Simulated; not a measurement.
**H3 (doublet): one geometry, many settings at distance H1–H2 along a hydrogen transfer = 0.808 Å**

What do other methods and options give for H3 (doublet) at this geometry, and how long do they take?

The runs use an electronic-structure code, Gaussian basis; the settings change from run to run.

9 further runs of the same task are left out: 1 for a mislabelled method, 8 that didn't finish.

## 1. The system

The geometry derives from fragments relaxed apart (PBE0/def2-TZVP) and kept rigid, so it is no stationary point. A hydrogen atom is moved between rigid fragments.

3 atoms, charge 0, spin multiplicity 2.

Atoms are counted from 1 here; the program's logs count them from 0.

Bond lengths: H1–H2 0.808 Å.

## 2. HF/6-31G

Input file in.yaml:

```yaml
crystal:
  periodic: [false, false, false]
  atoms:
    - {symbol: H, position_ang: [0.000000, 0.000000, -0.840000]}
    - {symbol: H, position_ang: [0.000000, 0.000000, -0.032000]}
    - {symbol: H, position_ang: [0.000000, 0.000000, 0.872000]}
basis:
  gaussian: {orbitals: 6-31G, fitting: {mean_field: def2-universal-jkfit}}
magnetization: {spin_polarized: false, initial_magnetization: 1}
hamiltonian: {xc: hf}
scf: {lower_state_search: light}
output: {orbitals: {seedname: orbitals}}
```

Command:

```bash
$ dft run in.yaml --threads 1 --pin off --events-out ev --progress --plain --max-ram 2393MiB
```

What it wrote:

```text
Functional definition: HF
  name "HF"
  cite "Fock, Z. Phys. 61, 126 (1930) doi:10.1007/BF01340294"
  parent pbe
  exchange = exact_x
  correlation = 0
54 factors; integrals over basis functions are off by at most 6.9e-2 eV
mean field evaluation 1: about -42.9445 eV, gradient 5.4e0 eV
mean field evaluation 2: about -43.0842 eV, gradient 8.8e-1 eV
mean field evaluation 4: about -43.0994 eV, gradient 2.0e-1 eV
mean field evaluation 8: about -42.9445 eV, gradient 5.4e0 eV
mean field -43.10103429 eV, -1.5839337952 hartree, gradient 1.1e-5 eV, S^2 0.750000; 1 other end points of the search recorded, 0 dependent functions left out
reference -43.10103429 eV, -1.5839337952 hartree; 2, 1 occupied and 4, 5 virtual orbitals, 54 factors
Total energy: -43.10103429 eV, -1.5839337952 hartree
```

Wall time 0.06 s (1 thread of Arm Neoverse V2, shared host).

## 3. CISDTQ/aug-cc-pVDZ

Input file in.yaml:

```yaml
crystal:
  periodic: [false, false, false]
  atoms:
    - {symbol: H, position_ang: [0.000000, 0.000000, -0.840000]}
    - {symbol: H, position_ang: [0.000000, 0.000000, -0.032000]}
    - {symbol: H, position_ang: [0.000000, 0.000000, 0.872000]}
basis:
  gaussian: {orbitals: aug-cc-pVDZ}
magnetization: {spin_polarized: false, initial_magnetization: 1}
correlation: {active_space: {ras: {orbitals: [1, 1, 25], electrons: 3, max_holes: 4, max_particles: 4}, fixed_orbitals: true}}
output: {forces: true}
```

The command is unchanged.

What it wrote:

```text
Functional definition: HF
  name "HF"
  cite "Fock, Z. Phys. 61, 126 (1930) doi:10.1007/BF01340294"
  parent pbe
  exchange = exact_x
  correlation = 0
251 factors; integrals over basis functions are off by at most 4.2e-4 eV
mean field evaluation 1: about -42.9606 eV, gradient 5.8e0 eV
mean field evaluation 2: about -42.9607 eV, gradient 5.8e0 eV
mean field evaluation 4: about -43.2026 eV, gradient 4.3e-1 eV
mean field evaluation 8: about -43.2098 eV, gradient 9.0e-3 eV
mean field -43.20977053 eV, -1.5879297783 hartree, gradient 2.4e-6 eV, S^2 0.750000; 0 other end points of the search recorded, 0 dependent functions left out
reference -43.20977053 eV, -1.5879297783 hartree; 2, 1 occupied and 25, 26 virtual orbitals, 251 factors
state -44.72596137 eV, -1.6436487642 hartree
the calculation of the forces begins
Total energy: -44.72596137 eV, -1.6436487642 hartree
Atom 0 at     0.000000     0.000000    -0.840000 Å, force     0.000000     0.000000    -2.187669 eV/Å
Atom 1 at     0.000000     0.000000    -0.032000 Å, force    -0.000000    -0.000000     0.556042 eV/Å
Atom 2 at     0.000000     0.000000     0.872000 Å, force     0.000000     0.000000     1.631627 eV/Å
Dipole moment:     0.000000    -0.000000    -0.020533 e Å
```

Run time: 0.51 s. Hardware: 1 thread of Arm Neoverse V2, shared host.

From the report: 3,105 determinants.

## 4. CCSDT/def2-SVP

Input file in.yaml:

```yaml
crystal:
  periodic: [false, false, false]
  atoms:
    - {symbol: H, position_ang: [0.000000, 0.000000, -0.840000]}
    - {symbol: H, position_ang: [0.000000, 0.000000, -0.032000]}
    - {symbol: H, position_ang: [0.000000, 0.000000, 0.872000]}
basis:
  gaussian: {orbitals: def2-SVP}
magnetization: {spin_polarized: true, initial_magnetization: 1}
hamiltonian: {xc: {name: PBE0}}
correlation: {method: ccsdt, electrons: outside_noble_gas}
accuracy: high
output: {forces: true}
```

The command is unchanged.

What it wrote:

```text
Functional definition: PBE0
  name "PBE0"
  cite "Adamo & Barone, J. Chem. Phys. 110, 6158 (1999) doi:10.1063/1.478522"
  cite "Perdew, Burke & Ernzerhof, Phys. Rev. Lett. 77, 3865 (1996) doi:10.1103/PhysRevLett.77.3865"
  parent pbe
  parameter a = 0.25
  parameter kappa = 0.804
  parameter beta = 0.06672455060314922
  exchange = (1 - a)*pbe_x(kappa = kappa, mu = beta*pi^2/3) + a*exact_x
  correlation = pbe_c(beta = beta)
215 factors; integrals over basis functions are off by at most 2.9e-9 eV
mean field evaluation 1: about -44.7651 eV, gradient 4.1e0 eV
mean field evaluation 2: about -44.7645 eV, gradient 4.1e0 eV
mean field evaluation 4: about -44.9147 eV, gradient 3.0e-1 eV
mean field evaluation 8: about -44.9157 eV, gradient 8.4e-4 eV
mean field evaluation 16: about -44.9157 eV, gradient 4.7e-9 eV
mean field -44.91568200 eV, -1.6506208685 hartree, gradient 4.7e-9 eV, S^2 0.757844; 0 other end points of the search recorded, 0 dependent functions left out
reference -43.37392888 eV, -1.5939624864 hartree; 2, 1 occupied and 13, 14 virtual orbitals, 215 factors
second order -0.95141584 eV of doubles, -0.02983317 eV of singles
cycle   1  -1.17157675 eV  change   -1.9e-1 eV  update   3.0e-2
cycle   2  -1.25937445 eV  change   -8.8e-2 eV  update   1.3e-2
cycle   3  -1.26531738 eV  change   -5.9e-3 eV  update   3.9e-3
cycle   4  -1.26599170 eV  change   -6.7e-4 eV  update   8.2e-4
cycle   5  -1.26579512 eV  change    2.0e-4 eV  update   2.6e-4
cycle   6  -1.26585953 eV  change   -6.4e-5 eV  update   8.1e-5
cycle   7  -1.26587519 eV  change   -1.6e-5 eV  update   2.8e-5
cycle   8  -1.26586909 eV  change    6.1e-6 eV  update   7.7e-6
cycle   9  -1.26587017 eV  change   -1.1e-6 eV  update   2.3e-6
cycle  10  -1.26587004 eV  change    1.4e-7 eV  update   6.7e-7
cycle  11  -1.26587010 eV  change   -6.4e-8 eV  update   1.3e-7
cycle  12  -1.26587009 eV  change    1.4e-8 eV  update   3.1e-8
cycle  13  -1.26587010 eV  change   -1.0e-8 eV  update   9.5e-9
cycle  14  -1.26587010 eV  change   4.1e-10 eV  update   6.3e-9
cycle  15  -1.26587010 eV  change   7.5e-11 eV  update   2.4e-9
cycle  16  -1.26587009 eV  change   4.4e-10 eV  update  4.8e-10
cycle  17  -1.26587009 eV  change   2.2e-10 eV  update  1.1e-10
the calculation of the forces begins
Total energy: -44.63979897 eV, -1.6404823544 hartree
Atom 0 at     0.000000     0.000000    -0.840000 Å, force     0.000000    -0.000000    -2.160473 eV/Å
Atom 1 at     0.000000     0.000000    -0.032000 Å, force    -0.000000     0.000000     0.533710 eV/Å
Atom 2 at     0.000000     0.000000     0.872000 Å, force    -0.000000    -0.000000     1.626763 eV/Å
Dipole moment:    -0.000000     0.000000    -0.019244 e Å
```

Run time: 1.1 s. Hardware: 1 thread of Arm Neoverse V2, shared host.

From the report: ⟨S²⟩ of the determinant 0.758 (pure doublet: 0.75); correlation -1.2659 eV; T1 0.006; largest double amplitude 0.06. The orbitals are Kohn-Sham ones, so correlation energy and T1 don't compare with those on Hartree-Fock orbitals.

## 5. CCSDTQ on ROHF/def2-TZVP

Input file in.yaml:

```yaml
crystal:
  periodic: [false, false, false]
  atoms:
    - {symbol: H, position_ang: [0.000000, 0.000000, -0.840000]}
    - {symbol: H, position_ang: [0.000000, 0.000000, -0.032000]}
    - {symbol: H, position_ang: [0.000000, 0.000000, 0.872000]}
basis:
  gaussian: {orbitals: def2-TZVP}
magnetization: {spin_polarized: false, initial_magnetization: 1}
correlation: {method: ccsdtq, electrons: valence, diis_vectors: 12}
```

Launched as before.

What it wrote:

```text
Functional definition: HF
  name "HF"
  cite "Fock, Z. Phys. 61, 126 (1930) doi:10.1007/BF01340294"
  parent pbe
  exchange = exact_x
  correlation = 0
223 factors; integrals over basis functions are off by at most 1.8e-7 eV
mean field evaluation 1: about -43.0957 eV, gradient 5.7e0 eV
mean field evaluation 2: about -43.0939 eV, gradient 5.7e0 eV
mean field evaluation 4: about -43.3122 eV, gradient 4.1e-1 eV
mean field evaluation 8: about -43.3189 eV, gradient 1.5e-2 eV
mean field evaluation 16: about -43.3194 eV, gradient 2.5e-1 eV
mean field -43.31889464 eV, -1.5919400153 hartree, gradient 7.5e-7 eV, S^2 0.750000; 1 other end points of the search recorded, 0 dependent functions left out
mean field evaluation 32: about -43.5490 eV, gradient 3.0e-4 eV
reference -43.31889464 eV, -1.5919400153 hartree; 2, 1 occupied and 16, 17 virtual orbitals, 223 factors
second order -1.05030056 eV of doubles, -0.11905441 eV of singles
cycle   1  -1.37949758 eV  change   -2.1e-1 eV  update   3.3e-2
cycle   2  -1.47576743 eV  change   -9.6e-2 eV  update   1.4e-2
cycle   3  -1.47907769 eV  change   -3.3e-3 eV  update   4.5e-3
cycle   4  -1.48075941 eV  change   -1.7e-3 eV  update   1.4e-3
cycle   5  -1.48022174 eV  change    5.4e-4 eV  update   4.0e-4
cycle   6  -1.48027815 eV  change   -5.6e-5 eV  update   9.4e-5
cycle   7  -1.48028183 eV  change   -3.7e-6 eV  update   2.7e-5
cycle   8  -1.48026888 eV  change    1.3e-5 eV  update   6.3e-6
cycle   9  -1.48026896 eV  change   -8.4e-8 eV  update   1.4e-6
cycle  10  -1.48026940 eV  change   -4.4e-7 eV  update   3.7e-7
cycle  11  -1.48026927 eV  change    1.3e-7 eV  update   9.9e-8
Total energy: -44.79916391 eV, -1.6463389077 hartree
```

It took 1.6 s on 1 thread of Arm Neoverse V2, shared host.

From the report: correlation -1.4803 eV; T1 0.032; largest double amplitude 0.06.

## 6. All runs side by side

| level | correlated | functions | energy (eV) | time |
| --- | --- | --- | --- | --- |
| HF/6-31G |  | 6 | -43.1010 | 0.06 s |
| CISDTQ/aug-cc-pVDZ | outside noble gas | 27 | -44.7260 | 0.51 s |
| CCSDT/def2-SVP (on PBE0 orbitals) | outside noble gas | 15 | -44.6398 | 1.1 s |
| CCSDTQ on ROHF/def2-TZVP | valence | 18 | -44.7992 | 1.6 s |

## 7. Results

| quantity | value |
| --- | --- |
| runs | 4 |
| quickest | HF/6-31G, 0.06 s |
| slowest | CCSDTQ on ROHF/def2-TZVP, 1.6 s |

**Reading.** Total energies in different bases, with other cores or another treatment of relativity can't be set against each other. CCSDTQ on ROHF/def2-TZVP took 26 times as long as HF/6-31G; the jobs differ in more than the method.
